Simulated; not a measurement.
# CaCl5: a trial structure relaxed, part 2 of 2

Where does this trial cell of CaCl5 go when cell and atoms are let free?

DFT PBE, scalar-relativistic, plane waves, PAW. Earlier steps stand in the parts before.

### 4 Relaxing again on a mesh for the new cell

Input file input.yaml:

```yaml
crystal:
  lattice:
    - [5.1555107674, 0.0, 0.0]
    - [-2.5777553837, 4.464803294, 0.0]
    - [0.0, 0.0, 8.4674483916]
  atoms:
    - { symbol: Ca, position: [0.0, 0.0, 0.0] }
    - { symbol: Cl, position: [0.3333333333, 0.6666666667, 0.0] }
    - { symbol: Cl, position: [0.6666666667, 0.3333333333, 0.0] }
    - { symbol: Cl, position: [0.5, 0.0, 0.5] }
    - { symbol: Cl, position: [0.0, 0.5, 0.5] }
    - { symbol: Cl, position: [0.5, 0.5, 0.5] }
basis:
  ecutwfc: 420
kpoints:
  mp_grid: { grid: [12, 12, 6] }
hamiltonian:
  xc: pbe
scf:
  occupations: { method: gaussian, width: 0.1 }
output:
  forces: true
  stress: true
  eigenvalues: true
relax:
  adjacent_minimum: "off"
  f_tol: 0.01
  max_steps: 80
  cell: { stress_tol: 0.05 }
```

On the command line:

```console
> dft run input.yaml --threads 1 --pin off --max-ram 2048MiB --backend cpu --events-out ev --progress --plain --runs-dir out
```

The program printed:

```text
Warning: RAYON_NUM_THREADS=1 ignored (pool sized by the plan → 1); use --threads N
Engine: dft, x86_64-unknown-linux-gnu
Pseudopotentials: kind: paw
Pseudopotential: Ca, paw, valence charge 10, recommended cutoff 420 eV (normal), Ca.paw
Pseudopotential: Cl, paw, valence charge 7, recommended cutoff 420 eV (normal), Cl.paw
Functional definition: PBE
  parameter kappa = 0.804
  parameter beta = 0.06672455060314922
  exchange = pbe_x(kappa = kappa, mu = beta*pi^2/3)
  correlation = pbe_c(beta = beta)
Crystal: 6 atoms, lattice volume = 194.907 Å³
Basis set: ecut = 420 eV, 3803 PW (Γ), exchange–correlation on 72×72×120 points (8 copies of the dense FFT grid, shifted against one another)
Bands: 29, of which v1, the nominal top of the filled ones, is band 23 counted from 1 (22 counted from 0)
Symmetry: 24 space group operations
Space group: P6/mmm (ITA 191), of the structure as read, at distance tolerance 5.8e-5 Å
k-points: 76 of 864
Non-local potential: Ca, projectors of the file, l = 0: 3, l = 1: 2, l = 2: 2
Non-local potential: Cl, projectors of the file, l = 0: 2, l = 1: 2, l = 2: 2
PAW form: soft (Blöchl's): semilocal exchange-correlation on the pseudo side does not see the compensation charge
PAW one-centre angular grid: Ca, 110 points (default); XC on 64 Gauss nodes
PAW one-centre angular grid: Cl, 110 points (default); XC on 64 Gauss nodes
Initial density: superposition of atomic densities (neutral atoms: chi_scale 0, normalization atom), corrected by the library's trained network
Initial wavefunctions: pseudopotential atomic-orbital guess
Functional: x = pbe(κ = 0.804, μ = 0.2195149727645171), c = pbe(β = 0.06672455060314922)
SCF iter   1: F=—  HF=-7218.821579 eV  |F-HF|=—  |Δ(HF+E_count)|=         —  Δρ=2.67e-3  dr2=3.58e-2  ethr=1.77e-3  ⟨swp⟩=8.5  Hψ=11803  notcnv=0  defer=12
preconditioner: auto → LDOS  [insulator: Δε(μ)=0.126 eV  Ē_g=9.437 eV  σ=0.100 eV  W_gap=0.59  n_scr=34 (ndim 8)  ℏωp=16.2 eV  f_vac=0.234  D(μ)=2.14/eV (n_scr^D=8)  ε∞_Penn≈3.9  β→1.0]
SCF iter   2: F=—  HF=-7218.820719 eV  |F-HF|=—  |Δ(HF+E_count)|=   8.60e-4  Δρ=8.43e-4  dr2=2.27e-3  ethr=7.96e-5  ⟨swp⟩=2.3  Hψ=3693  notcnv=0  defer=36
SCF iter   3: F=—  HF=-7218.820296 eV  |F-HF|=—  |Δ(HF+E_count)|=   4.23e-4  Δρ=4.85e-4  dr2=5.32e-4  ethr=5.05e-6  ⟨swp⟩=2.0  Hψ=4002  notcnv=0  defer=36
SCF iter   4: F=—  HF=-7218.820094 eV  |F-HF|=—  |Δ(HF+E_count)|=   2.03e-4  Δρ=2.84e-5  dr2=1.86e-6  ethr=1.18e-6  ⟨swp⟩=2.0  Hψ=3753  notcnv=0  defer=36
SCF iter   5: F=—  HF=-7218.820036 eV  |F-HF|=—  |Δ(HF+E_count)|=   5.79e-5  Δρ=6.31e-6  dr2=6.87e-8  ethr=4.12e-9  ⟨swp⟩=2.0  Hψ=3884  notcnv=0  defer=35
SCF iter   6: F=-7218.820036 eV  HF=-7218.820036 eV  |F-HF|=4.02e-9  |Δ(HF+E_count)|=   4.71e-8  Δρ=1.35e-6  dr2=2.24e-9  ethr=1.53e-10  ⟨swp⟩=7.0  Hψ=9922  notcnv=0
SCF 1 converged in 6 iterations: F = -7218.820036 eV  dr2 = 2.24e-9
relax step   1: F+E_penalty+E_count = -7218.82003576 eV  Δ(F+E_penalty+E_count) = +0.000e0 eV  max|allowed force component| = 2.220e-16 eV/Å  Δτ_max = 0.0000 Å  P = +0.167 GPa  Ω = 194.907 Å³  (6 SCF iters, dr2 threshold 1.00e-7 eV, accepted)
Crystal: 6 atoms, lattice volume = 195.261 Å³
Basis set: ecut = 420 eV, 3791 PW (Γ), exchange–correlation on 72×72×120 points (8 copies of the dense FFT grid, shifted against one another)
Initial density: handed on by an earlier stage of this run
Initial wavefunctions: those handed on with the density
iter 1 solved again at ethr=2.94e-6 eV; its pass at ethr=3.10e-3 eV (dr2=1.32e-3 eV) is discarded
SCF iter   1: F=—  HF=-7218.821311 eV  |F-HF|=—  |Δ(HF+E_count)|=         —  Δρ=3.60e-4  dr2=1.26e-3  ethr=2.94e-6  ⟨swp⟩=2.0  Hψ=10630  notcnv=0
preconditioner: auto → LDOS  [metal: Δε(μ)=0.073 eV  Ē_g=9.389 eV  σ=0.100 eV  W_gap=0.36  n_scr=34 (ndim 8)  ℏωp=16.2 eV  f_vac=0.233  D(μ)=2.01/eV (n_scr^D=2)  β→1.0]
SCF iter   2: F=—  HF=-7218.821126 eV  |F-HF|=—  |Δ(HF+E_count)|=   1.84e-4  Δρ=1.05e-4  dr2=2.13e-5  ethr=2.81e-6  ⟨swp⟩=1.4  Hψ=2391  notcnv=0
SCF iter   3: F=—  HF=-7218.821055 eV  |F-HF|=—  |Δ(HF+E_count)|=   7.14e-5  Δρ=6.39e-5  dr2=7.55e-6  ethr=4.72e-8  ⟨swp⟩=2.0  Hψ=3912  notcnv=0
SCF iter   4: F=—  HF=-7218.821051 eV  |F-HF|=—  |Δ(HF+E_count)|=   3.46e-6  Δρ=1.51e-5  dr2=4.48e-7  ethr=1.68e-8  ⟨swp⟩=2.0  Hψ=3353  notcnv=0
SCF iter   5: F=-7218.821051 eV  HF=-7218.821051 eV  |F-HF|=1.21e-8  |Δ(HF+E_count)|=   1.99e-7  Δρ=2.79e-6  dr2=1.64e-8  ethr=4.48e-10  ⟨swp⟩=5.3  Hψ=9029  notcnv=0
SCF 2 converged in 5 iterations: F = -7218.821051 eV  dr2 = 1.64e-8
relax step   2: F+E_penalty+E_count = -7218.82105124 eV  Δ(F+E_penalty+E_count) = -1.015e-3 eV  max|allowed force component| = 3.701e-17 eV/Å  Δτ_max = 0.0000 Å  P = +0.007 GPa  Ω = 195.261 Å³  energy of the carried Pulay correction = -4.133e-6 eV  (5 SCF iters, dr2 threshold 2.02e-7 eV, accepted)
Crystal: 6 atoms, lattice volume = 194.849 Å³
iter 1 solved again at ethr=8.67e-7 eV; its pass at ethr=3.10e-3 eV (dr2=3.90e-4 eV) is discarded
SCF iter   1: F=—  HF=-7218.821412 eV  |F-HF|=—  |Δ(HF+E_count)|=         —  Δρ=2.13e-4  dr2=3.41e-4  ethr=8.67e-7  ⟨swp⟩=2.0  Hψ=10614  notcnv=0
preconditioner: auto → LDOS  [metal: Δε(μ)=0.102 eV  Ē_g=9.362 eV  σ=0.100 eV  W_gap=0.50  n_scr=34 (ndim 8)  ℏωp=16.2 eV  f_vac=0.231  D(μ)=2.07/eV (n_scr^D=2)  β→1.0]
SCF iter   2: F=—  HF=-7218.821388 eV  |F-HF|=—  |Δ(HF+E_count)|=   2.39e-5  Δρ=7.08e-5  dr2=1.22e-5  ethr=7.57e-7  ⟨swp⟩=2.0  Hψ=2905  notcnv=0
SCF iter   3: F=—  HF=-7218.821412 eV  |F-HF|=—  |Δ(HF+E_count)|=   2.45e-5  Δρ=2.98e-5  dr2=2.17e-6  ethr=2.71e-8  ⟨swp⟩=2.0  Hψ=3895  notcnv=0
SCF iter   4: F=—  HF=-7218.821312 eV  |F-HF|=—  |Δ(HF+E_count)|=   1.01e-4  Δρ=4.33e-6  dr2=3.98e-8  ethr=4.82e-9  ⟨swp⟩=2.0  Hψ=3777  notcnv=0
SCF iter   5: F=-7218.821312 eV  HF=-7218.821312 eV  |F-HF|=1.25e-10  |Δ(HF+E_count)|=   9.00e-9  Δρ=7.83e-7  dr2=8.75e-10  ethr=2.19e-11  ⟨swp⟩=4.1  Hψ=7424  notcnv=0
SCF 3 converged in 5 iterations: F = -7218.821312 eV  dr2 = 8.75e-10
relax step   3: F+E_penalty+E_count = -7218.82131175 eV  Δ(F+E_penalty+E_count) = -2.605e-4 eV  max|allowed force component| = 2.930e-16 eV/Å  Δτ_max = 0.0000 Å  P = -0.039 GPa  Ω = 194.849 Å³  energy of the carried Pulay correction = +1.511e-6 eV  (5 SCF iters, dr2 threshold 9.87e-9 eV, accepted)
Crystal: 6 atoms, lattice volume = 192.811 Å³
Basis set: ecut = 420 eV, 3789 PW (Γ), exchange–correlation on 72×72×120 points (8 copies of the dense FFT grid, shifted against one another)
iter 1 solved again at ethr=3.00e-5 eV; its pass at ethr=3.10e-3 eV (dr2=1.35e-2 eV) is discarded
SCF iter   1: F=—  HF=-7218.823436 eV  |F-HF|=—  |Δ(HF+E_count)|=         —  Δρ=1.11e-3  dr2=1.35e-2  ethr=3.00e-5  ⟨swp⟩=1.1  Hψ=10923  notcnv=0
preconditioner: auto → LDOS  [insulator: Δε(μ)=0.128 eV  Ē_g=9.333 eV  σ=0.100 eV  W_gap=0.61  n_scr=34 (ndim 8)  ℏωp=16.3 eV  f_vac=0.221  D(μ)=2.27/eV (n_scr^D=8)  ε∞_Penn≈4.0  β→1.0]
SCF iter   2: F=—  HF=-7218.822049 eV  |F-HF|=—  |Δ(HF+E_count)|=   1.39e-3  Δρ=3.41e-4  dr2=3.01e-4  ethr=2.99e-5  ⟨swp⟩=1.8  Hψ=2275  notcnv=0
SCF iter   3: F=—  HF=-7218.821983 eV  |F-HF|=—  |Δ(HF+E_count)|=   6.59e-5  Δρ=2.38e-4  dr2=1.36e-4  ethr=6.69e-7  ⟨swp⟩=2.0  Hψ=3912  notcnv=0
SCF iter   4: F=—  HF=-7218.821938 eV  |F-HF|=—  |Δ(HF+E_count)|=   4.45e-5  Δρ=1.26e-5  dr2=3.99e-7  ethr=3.02e-7  ⟨swp⟩=2.0  Hψ=3855  notcnv=0
SCF iter   5: F=—  HF=-7218.821866 eV  |F-HF|=—  |Δ(HF+E_count)|=   7.21e-5  Δρ=3.09e-6  dr2=1.56e-8  ethr=8.87e-10  ⟨swp⟩=2.0  Hψ=3915  notcnv=0
SCF iter   6: F=-7218.821866 eV  HF=-7218.821866 eV  |F-HF|=7.55e-11  |Δ(HF+E_count)|=   7.20e-9  Δρ=7.43e-7  dr2=1.20e-9  ethr=1.70e-11  ⟨swp⟩=5.1  Hψ=8176  notcnv=0
SCF 4 converged in 6 iterations: F = -7218.821866 eV  dr2 = 1.20e-9
relax step   4: F+E_penalty+E_count = -7218.82186613 eV  Δ(F+E_penalty+E_count) = -5.544e-4 eV  max|allowed force component| = 3.701e-17 eV/Å  Δτ_max = 0.0000 Å  P = -0.011 GPa  Ω = 192.811 Å³  energy of the carried Pulay correction = +2.869e-5 eV  (6 SCF iters, dr2 threshold 7.67e-9 eV, accepted)
Crystal: 6 atoms, lattice volume = 190.695 Å³
Basis set: ecut = 420 eV, 3729 PW (Γ), exchange–correlation on 72×72×120 points (8 copies of the dense FFT grid, shifted against one another)
iter 1 solved again at ethr=3.07e-5 eV; its pass at ethr=3.10e-3 eV (dr2=1.38e-2 eV) is discarded
SCF iter   1: F=—  HF=-7218.823677 eV  |F-HF|=—  |Δ(HF+E_count)|=         —  Δρ=1.14e-3  dr2=1.38e-2  ethr=3.07e-5  ⟨swp⟩=2.0  Hψ=12119  notcnv=0
preconditioner: auto → LDOS  [insulator: Δε(μ)=0.132 eV  Ē_g=9.336 eV  σ=0.100 eV  W_gap=0.62  n_scr=34 (ndim 8)  ℏωp=16.4 eV  f_vac=0.209  D(μ)=2.24/eV (n_scr^D=8)  ε∞_Penn≈4.1  β→1.0]
SCF iter   2: F=—  HF=-7218.822215 eV  |F-HF|=—  |Δ(HF+E_count)|=   1.46e-3  Δρ=3.12e-4  dr2=2.54e-4  ethr=3.06e-5  ⟨swp⟩=2.0  Hψ=2303  notcnv=0
SCF iter   3: F=—  HF=-7218.822165 eV  |F-HF|=—  |Δ(HF+E_count)|=   4.99e-5  Δρ=1.90e-4  dr2=8.47e-5  ethr=5.65e-7  ⟨swp⟩=2.0  Hψ=3872  notcnv=0
SCF iter   4: F=—  HF=-7218.822161 eV  |F-HF|=—  |Δ(HF+E_count)|=   4.00e-6  Δρ=1.14e-5  dr2=3.31e-7  ethr=1.88e-7  ⟨swp⟩=2.0  Hψ=3861  notcnv=0
SCF iter   5: F=—  HF=-7218.822060 eV  |F-HF|=—  |Δ(HF+E_count)|=   1.00e-4  Δρ=2.60e-6  dr2=9.20e-9  ethr=7.36e-10  ⟨swp⟩=2.0  Hψ=3905  notcnv=0
SCF iter   6: F=—  HF=-7218.822060 eV  |F-HF|=—  |Δ(HF+E_count)|=   1.49e-9  Δρ=4.85e-7  dr2=4.49e-10  ethr=2.04e-11  ⟨swp⟩=2.3  Hψ=3661  notcnv=0
SCF iter   7: F=-7218.822060 eV  HF=-7218.822060 eV  |F-HF|=1.00e-11  |Δ(HF+E_count)|=  1.29e-10  Δρ=8.17e-8  dr2=9.12e-12  ethr=1.00e-12  ⟨swp⟩=5.2  Hψ=8344  notcnv=0
the search or the solves at the SCF's close seem to have found levels that the self-consistency loop had missed (the run counts 1). By its estimate they hold under 1e-12 electrons; where the run keeps them, the occupations were computed again with them
SCF 5 converged in 7 iterations: F = -7218.822060 eV  dr2 = 9.12e-12
relax step   5: F+E_penalty+E_count = -7218.82206041 eV  Δ(F+E_penalty+E_count) = -1.943e-4 eV  max|allowed force component| = 7.401e-17 eV/Å  Δτ_max = 0.0000 Å  P = +0.003 GPa  Ω = 190.695 Å³  energy of the carried Pulay correction = +5.725e-5 eV  (7 SCF iters, accepted)
Initial wavefunctions: pseudopotential atomic-orbital guess (no wavefunctions were taken with the density)
iter 1 solved again at ethr=3.40e-6 eV; its pass at ethr=3.10e-3 eV (dr2=1.53e-3 eV) is discarded
SCF iter   1: F=—  HF=-7218.822084 eV  |F-HF|=—  |Δ(HF+E_count)|=         —  Δρ=1.12e-5  dr2=3.23e-8  ethr=3.40e-6  ⟨swp⟩=3.0  Hψ=16662  notcnv=0
eigensolver tolerance schedule: the retry pair's looser diagonalisation over-reported the residual by 47381.91 of it (diagonalisation noise at an unbounded share of the residual, at the tolerance the schedule requests for it); recorded, not acted on — ethr = c·dr2/N_el stays at c = 1.0e-1
preconditioner: auto → LDOS  [metal: Δε(μ)=0.081 eV  Ē_g=9.380 eV  σ=0.100 eV  W_gap=0.40  n_scr=34 (ndim 8)  ℏωp=16.4 eV  f_vac=0.210  D(μ)=2.02/eV (n_scr^D=2)  β→1.0]
SCF iter   2: F=—  HF=-7218.822022 eV  |F-HF|=—  |Δ(HF+E_count)|=   6.19e-5  Δρ=2.31e-6  dr2=8.22e-9  ethr=7.17e-11  ⟨swp⟩=3.4  Hψ=5465  notcnv=0
SCF iter   3: F=—  HF=-7218.822022 eV  |F-HF|=—  |Δ(HF+E_count)|=  5.26e-10  Δρ=5.41e-7  dr2=3.00e-10  ethr=1.83e-11  ⟨swp⟩=2.0  Hψ=3766  notcnv=0
SCF iter   4: F=-7218.822022 eV  HF=-7218.822022 eV  |F-HF|=2.18e-11  |Δ(HF+E_count)|=  6.98e-10  Δρ=1.70e-7  dr2=5.71e-11  ethr=1.00e-12  ⟨swp⟩=6.5  Hψ=9274  notcnv=0
SCF 6 converged in 4 iterations: F = -7218.822022 eV  dr2 = 5.71e-11
relax step   6: F+E_penalty+E_count = -7218.82202178 eV  Δ(F+E_penalty+E_count) = +3.863e-5 eV  max|allowed force component| = 1.110e-16 eV/Å  Δτ_max = 0.0000 Å  P = +0.002 GPa  Ω = 190.695 Å³  stress off target by 3.64e-3 GPa  SCF on the basis re-selected at this cell (its energy is not comparable with the rows above)  (4 SCF iters)
basis re-selected at this cell: Δ(F+E_penalty+E_count) = +3.863e-5 eV, ΔP = -0.000 GPa vs the last step (what re-selecting the basis moved, of the pressure what is left beyond the Pulay correction that the steps carried, after the strain that the cell walked since its last selection, with what the two solves' SCF thresholds leave and, on support functions, any second-order correction that the steps lacked; it is no measure of the basis error at this ecutwfc). This SCF's stress stands 3.64e-3 GPa from its target on what of the cell is left free (relax.cell.stress_tol is 5.00e-2 GPa) and its largest allowed force component is 1.11e-16 eV/Å (relax.f_tol is 1.00e-2 eV/Å): within both
SCF converged after 4 iterations
Free energy (F): -7218.822022 eV
Harris-Foulkes:  -7218.822022 eV  (|F-HF|=2.18e-11)
Internal energy: -7218.811934 eV  (E = F + TS)
E sigma→0 (E₀):  -7218.816978 eV
Entropy (-TS):   -0.010088 eV (-1.681 meV/atom)
Fermi energy:    1.475692 eV
--- Per-component energies (eV) ---
  E_band       = -352.959147
  E_kinetic    = 1075.218309
  E_local      = -2471.712483  (includes V_loc(G=0)·N_el)
  E_nonlocal   = 206.109750
  E_hartree    = 830.420731
  E_xc         = -669.892881
  E_vxc        = -777.181711  (∫ρ·V_xc dr)
  E_paw        = -4152.421734  (= ΣΔE_a)
  E_vpaw       = -46.234970  (= ΣTr[D̂ρ^β])
  E_aug_tail   = 0.000459  (compensation charges beyond the density's cutoff)
  E_ewald      = -2036.534085
  E_smearing   = -0.010088  (= −TS)
  E_closure    = -0.000000  (closes the sum)
  Σ components = -7218.822022   (vs F -7218.822022, Δ=0.00e0)
--- Forces (eV/Å), atoms counted from 1 ---
  atom   1  Ca    -0.00000000     0.00000000     0.00000000
  atom   2  Cl     0.00000000    -0.00000000     0.00000000
  atom   3  Cl     0.00000000     0.00000000     0.00000000
  atom   4  Cl     0.00000000     0.00000000     0.00000000
  atom   5  Cl     0.00000000     0.00000000     0.00000000
  atom   6  Cl     0.00000000    -0.00000000     0.00000000
  max |Σ_I F_I| component: 6.48e-17 eV/Å
--- Stress (GPa, compression-positive) ---
        0.001419       0.000000       0.000000
        0.000000       0.001419       0.000000
        0.000000       0.000000       0.003642
  P = ⅓ Tr σ = 0.0022 GPa (0.022 kbar)
--- Band table (eV; the first three rows and the last of 76) ---
  k-point 0: bands = ["-39.3171", "-20.4314", "-20.1767", "-20.1767", "-15.0795", "-12.5813", "-12.1817", "-12.1817", "-11.2282", "-5.5682", "-3.0393", "-3.0393", "-2.4282", "-1.6906", "-1.6906", "-0.5180", "0.0499", "0.0499", "0.7201", "0.7201", "0.7813", "2.1697", "3.0280", "3.0280", "4.7916", "5.8816", "5.8816", "6.5009", "7.4059"]
  k-point 1: bands = ["-39.3171", "-20.4314", "-20.1767", "-20.1767", "-15.0794", "-12.5815", "-12.1817", "-12.1817", "-11.2282", "-5.5684", "-3.0393", "-3.0393", "-2.4113", "-1.6918", "-1.6918", "-0.5545", "0.0524", "0.0524", "0.7198", "0.7198", "0.7831", "2.1697", "3.0279", "3.0279", "4.8979", "5.8872", "5.8872", "6.5032", "7.3803"]
  k-point 2: bands = ["-39.3171", "-20.4314", "-20.1767", "-20.1767", "-15.0793", "-12.5819", "-12.1817", "-12.1817", "-11.2282", "-5.5687", "-3.0392", "-3.0392", "-2.3758", "-1.6942", "-1.6942", "-0.6281", "0.0574", "0.0574", "0.7191", "0.7191", "0.7867", "2.1697", "3.0279", "3.0279", "5.1584", "5.8987", "5.8987", "6.5042", "6.8287"]
  k-point 75: bands = ["-39.3168", "-20.4308", "-20.1876", "-20.1876", "-13.9374", "-13.9374", "-12.2979", "-11.9270", "-11.9270", "-2.7560", "-2.7560", "-2.2380", "-2.1646", "-1.3267", "-1.3267", "-0.3009", "-0.3009", "-0.0490", "-0.0298", "-0.0298", "0.3730", "0.3730", "1.2649", "1.6368", "5.5533", "6.0279", "6.0279", "6.2318", "6.2318"]
--- Relaxed structure (5 steps of the walk, 5 accepted, 1 SCFs on fresh bases) ---
  F+E_penalty+E_count = -7218.82202178 eV   max|allowed force component| = 1.110e-16 eV/Å   (the final SCF, on the basis selected at the relaxed cell)
  cell:  # Å, volume = 190.6947 Å³
    - [5.168893404098512, 0.0, 0.0]
    - [-2.584446702049256, 4.476392997403136, 0.0]
    - [0.0, 0.0, 8.241625055821208]
  atoms:
    - { symbol: Ca, position: [-1.5133853070193497e-33, -1.1838388811741476e-33, 0.0] }
    - { symbol: Cl, position: [0.33333333333333337, 0.6666666666666669, 0.0] }
    - { symbol: Cl, position: [0.6666666666666667, 0.33333333333333337, 0.0] }
    - { symbol: Cl, position: [0.5, 9.441953829607573e-34, 0.5] }
    - { symbol: Cl, position: [0.0, 0.5, 0.5] }
    - { symbol: Cl, position: [0.5, 0.5, 0.5] }
```

Wall time 82 s (1 thread of Intel Xeon 6975P-C (Granite Rapids), shared host); peak memory 0.66 GiB.

The steps of the relaxation:

| step | energy from step 1 (eV/cell) | largest force component (eV/Å) | pressure (GPa) | volume (Å³) |
| --- | --- | --- | --- | --- |
| 1 | 0.0000 | 0.0000 | 0.17 | 194.91 |
| 2 | -0.0010 | 0.0000 | 0.01 | 195.26 |
| 3 | -0.0013 | 0.0000 | -0.04 | 194.85 |
| 4 | -0.0018 | 0.0000 | -0.01 | 192.81 |
| 5 | -0.0020 | 0.0000 | 0.00 | 190.69 |
| 6 | -0.0020 | 0.0000 | 0.00 | 190.69 |

Step 1 is the start. Step 6 repeats the geometry before it on a plane-wave basis chosen anew for that cell, so its energy need not be comparable with the rows above.

|  | before | after | change |
| --- | --- | --- | --- |
| a (Å) | 5.156 | 5.169 | +0.3 % |
| b (Å) | 5.156 | 5.169 | +0.3 % |
| c (Å) | 8.467 | 8.242 | -2.7 % |
| volume (Å³/atom) | 32.48 | 31.78 | -2.2 % |
| shortest distance (Å) | 2.578 | 2.584 | +0.3 % |
| space group (0.01 Å) | P6/mmm | P6/mmm | same |

The run keeps the 24 symmetry operations of the start, so it could not have lowered the symmetry.

### 5 Outcome

The summary covers parts 1 to 2. Changes of volume or cell count from the first structure of part 1.

```
                                                              quantity                                                                       value
                                symmetry at the end (tolerance 0.05 Å)                                                space group P6/mmm (No. 191)
                                                     conventional cell  a = 5.169 Å, b = 5.169 Å, c = 8.242 Å, α = 90.00°, β = 90.00°, γ = 120.00°
                                                                volume                                                               31.78 Å³/atom
energy over the elements (uncorrected; H, N, O, F and Cl as molecules)                                                               -0.79 eV/atom
                                                       gap on the mesh                                                                none (metal)
```

What this shows: The space group P6/mmm (No. 191) is kept, and the volume per atom grows by 9.0 % from the first guess. A negative formation energy is needed for stability but isn't enough; other structures and compounds were not set against it here. No finished test with a distortion of lower symmetry is shown, so the end may be a saddle point. Spin polarisation is off in the runs that give these values; a magnetic solution could lie lower.
